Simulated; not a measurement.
**TaRu: freezing in a mode**

This session takes TaRu and sets out to freeze in mode 8 at growing amplitude.

Computed with an electronic-structure code (DFT PBEsol, scalar-relativistic, plane waves, PAW, unless a step's input says otherwise).

2 further runs of the same task are left out: 2 set aside as unsound or not needed.

## Step 1: The structure to begin with

The structure is tetragonal, space group P4/mmm (No. 123). Conventional cell: a = 3.023 Å, b = 3.023 Å, c = 3.387 Å, α = 90.00°, β = 90.00°, γ = 90.00°. Ta (site symmetry 4/mmm) is surrounded by 8 Ru at 2.73 Å and 4 Ta at 3.02 Å. Around Ru (site symmetry 4/mmm) lie 8 Ta at 2.73 Å and 4 Ru at 3.02 Å.

Coordinates:

```
CELL_PARAMETERS angstrom
-3.02346 0.00000 0.00000
0.00000 3.02346 3.38723
0.00000 3.02346 -3.38723
ATOMIC_POSITIONS crystal
Ta 0.50000 0.50000 0.00000
Ta 0.50000 0.00000 0.50000
Ru 0.00000 0.00000 0.00000
Ru 0.00000 0.50000 0.50000
```

It is built from the cell relaxed beforehand with the same method (15.48 Å³/atom).

## Step 2: Zero of energy

The cell is repeated 2 times, 4 atoms in all. The reference gives a free energy of -31247.1959 eV, pressure 0.13 GPa, largest force 0.000 eV/Å and gap on the mesh none (metal). It was computed beforehand with the settings of the runs below.

## Step 3: Setting up freezing in a mode

Mode 8 of the phonon run on this cell, counted from the lowest, is frozen in: each atom moves by x times its row below, so x is the largest displacement.

```
atom     ux     uy      uz
 Ta1  0.000  0.000  -0.559
 Ta2  0.000  0.000  -0.559
 Ru3  0.000  0.000   1.000
 Ru4  0.000  0.000   1.000
```

## Step 4: At x = -0.200 Å

input.yaml reads:

```yaml
crystal:
  lattice:
    - [-3.0234565505, 0.0, 0.0]
    - [0.0, 3.0234565505, 3.3872292745]
    - [0.0, 3.0234565505, -3.3872292745]
  atoms:
    - { symbol: Ta, position: [0.5, 0.5164901335, 0.9835098665] }
    - { symbol: Ta, position: [0.5, 0.0164901335, 0.4835098665] }
    - { symbol: Ru, position: [1.0, -0.0295226546, 0.0295226546] }
    - { symbol: Ru, position: [1.0, 0.4704773454, 0.5295226546] }
basis:
  ecutwfc: 420
kpoints:
  mp_grid: { grid: [20, 14, 14] }
hamiltonian:
  xc: pbesol
scf:
  occupations: { method: gaussian, width: 0.15 }
output:
  forces: true
  stress: true
  eigenvalues: true
```

Launch:

```
$ dft run input.yaml --threads 2 --pin off --max-ram 5120MiB --backend cpu --events-out ev --progress --plain --runs-dir out
```

## Step 5: At x = 0.150 Å

input.yaml reads:

```yaml
crystal:
  lattice:
    - [-3.0234565505, 0.0, 0.0]
    - [0.0, 3.0234565505, 3.3872292745]
    - [0.0, 3.0234565505, -3.3872292745]
  atoms:
    - { symbol: Ta, position: [0.5, 0.4876323999, 1.0123676001] }
    - { symbol: Ta, position: [0.5, -0.0123676001, 0.5123676001] }
    - { symbol: Ru, position: [1.0, 0.022141991, -0.022141991] }
    - { symbol: Ru, position: [1.0, 0.522141991, 0.477858009] }
basis:
  ecutwfc: 420
kpoints:
  mp_grid: { grid: [20, 14, 14] }
hamiltonian:
  xc: pbesol
scf:
  occupations: { method: gaussian, width: 0.15 }
output:
  forces: true
  stress: true
  eigenvalues: true
```

## Step 6: At x = -0.100 Å

input.yaml reads:

```yaml
crystal:
  lattice:
    - [-3.0234565505, 0.0, 0.0]
    - [0.0, 3.0234565505, 3.3872292745]
    - [0.0, 3.0234565505, -3.3872292745]
  atoms:
    - { symbol: Ta, position: [0.5, 0.5082450668, 0.9917549332] }
    - { symbol: Ta, position: [0.5, 0.0082450668, 0.4917549332] }
    - { symbol: Ru, position: [1.0, -0.0147613273, 0.0147613273] }
    - { symbol: Ru, position: [1.0, 0.4852386727, 0.5147613273] }
basis:
  ecutwfc: 420
kpoints:
  mp_grid: { grid: [20, 14, 14] }
hamiltonian:
  xc: pbesol
scf:
  occupations: { method: gaussian, width: 0.15 }
output:
  forces: true
  stress: true
  eigenvalues: true
  write_density: true
  write_potential: true
  elf: true
  volumetric_format: npy
```

## Step 7: x = 0.050 Å

input.yaml reads:

```yaml
crystal:
  lattice:
    - [-3.0234565505, 0.0, 0.0]
    - [0.0, 3.0234565505, 3.3872292745]
    - [0.0, 3.0234565505, -3.3872292745]
  atoms:
    - { symbol: Ta, position: [0.5, 0.4958774666, 1.0041225334] }
    - { symbol: Ta, position: [0.5, -0.0041225334, 0.5041225334] }
    - { symbol: Ru, position: [1.0, 0.0073806637, -0.0073806637] }
    - { symbol: Ru, position: [1.0, 0.5073806637, 0.4926193363] }
basis:
  ecutwfc: 420
kpoints:
  mp_grid: { grid: [20, 14, 14] }
hamiltonian:
  xc: pbesol
scf:
  occupations: { method: gaussian, width: 0.15 }
output:
  forces: true
  stress: true
  eigenvalues: true
```

## Step 8: At x = 0.175 Å

input.yaml reads:

```yaml
crystal:
  lattice:
    - [-3.0234565505, 0.0, 0.0]
    - [0.0, 3.0234565505, 3.3872292745]
    - [0.0, 3.0234565505, -3.3872292745]
  atoms:
    - { symbol: Ta, position: [0.5, 0.4855711332, 1.0144288668] }
    - { symbol: Ta, position: [0.5, -0.0144288668, 0.5144288668] }
    - { symbol: Ru, position: [1.0, 0.0258323228, -0.0258323228] }
    - { symbol: Ru, position: [1.0, 0.5258323228, 0.4741676772] }
basis:
  ecutwfc: 420
kpoints:
  mp_grid: { grid: [20, 14, 14] }
hamiltonian:
  xc: pbesol
scf:
  occupations: { method: gaussian, width: 0.15 }
output:
  forces: true
  stress: true
  eigenvalues: true
```

## Step 9: At x = 0.125 Å

input.yaml reads:

```yaml
crystal:
  lattice:
    - [-3.0234565505, 0.0, 0.0]
    - [0.0, 3.0234565505, 3.3872292745]
    - [0.0, 3.0234565505, -3.3872292745]
  atoms:
    - { symbol: Ta, position: [0.5, 0.4896936665, 1.0103063335] }
    - { symbol: Ta, position: [0.5, -0.0103063335, 0.5103063335] }
    - { symbol: Ru, position: [1.0, 0.0184516591, -0.0184516591] }
    - { symbol: Ru, position: [1.0, 0.5184516591, 0.4815483409] }
basis:
  ecutwfc: 420
kpoints:
  mp_grid: { grid: [20, 14, 14] }
hamiltonian:
  xc: pbesol
scf:
  occupations: { method: gaussian, width: 0.15 }
output:
  forces: true
  stress: true
  eigenvalues: true
  write_density: true
  write_potential: true
  elf: true
  volumetric_format: npy
```

## Step 10: At x = 0.075 Å

input.yaml reads:

```yaml
crystal:
  lattice:
    - [-3.0234565505, 0.0, 0.0]
    - [0.0, 3.0234565505, 3.3872292745]
    - [0.0, 3.0234565505, -3.3872292745]
  atoms:
    - { symbol: Ta, position: [0.5, 0.4938161999, 1.0061838001] }
    - { symbol: Ta, position: [0.5, -0.0061838001, 0.5061838001] }
    - { symbol: Ru, position: [1.0, 0.0110709955, -0.0110709955] }
    - { symbol: Ru, position: [1.0, 0.5110709955, 0.4889290045] }
basis:
  ecutwfc: 420
kpoints:
  mp_grid: { grid: [20, 14, 14] }
hamiltonian:
  xc: pbesol
scf:
  occupations: { method: gaussian, width: 0.15 }
output:
  forces: true
  stress: true
  eigenvalues: true
  write_density: true
  write_potential: true
  elf: true
  volumetric_format: npy
```

## Step 11: x = 0.025 Å

input.yaml reads:

```yaml
crystal:
  lattice:
    - [-3.0234565505, 0.0, 0.0]
    - [0.0, 3.0234565505, 3.3872292745]
    - [0.0, 3.0234565505, -3.3872292745]
  atoms:
    - { symbol: Ta, position: [0.5, 0.4979387333, 1.0020612667] }
    - { symbol: Ta, position: [0.5, -0.0020612667, 0.5020612667] }
    - { symbol: Ru, position: [1.0, 0.0036903318, -0.0036903318] }
    - { symbol: Ru, position: [1.0, 0.5036903318, 0.4963096682] }
basis:
  ecutwfc: 420
kpoints:
  mp_grid: { grid: [20, 14, 14] }
hamiltonian:
  xc: pbesol
scf:
  occupations: { method: gaussian, width: 0.15 }
output:
  forces: true
  stress: true
  eigenvalues: true
```

(Steps that only read results are left out.)

Q: Predict the outcome of this session. Wanted: harmonic wavenumber of the mode.

**Answer**, as computed:

```
                                          quantity     value
                   harmonic wavenumber of the mode  146 cm⁻¹
the same from the force at an amplitude of 0.025 Å  147 cm⁻¹
```

The force at the smallest amplitude gives 147 cm⁻¹ against 146 cm⁻¹ from the phonon run, so the curve is close to a parabola there. No sampled point lies below the undisturbed cell. Spin-orbit coupling is left out for Ta.

Timing: 9 of the runs behind this (PBEsol single point; inputs of 4 atoms) needed 17 to 37 s of wall time each (median 30 s), on 2 threads of Intel Xeon 6975P-C (Granite Rapids). The hosts were shared, and the program was a development build.
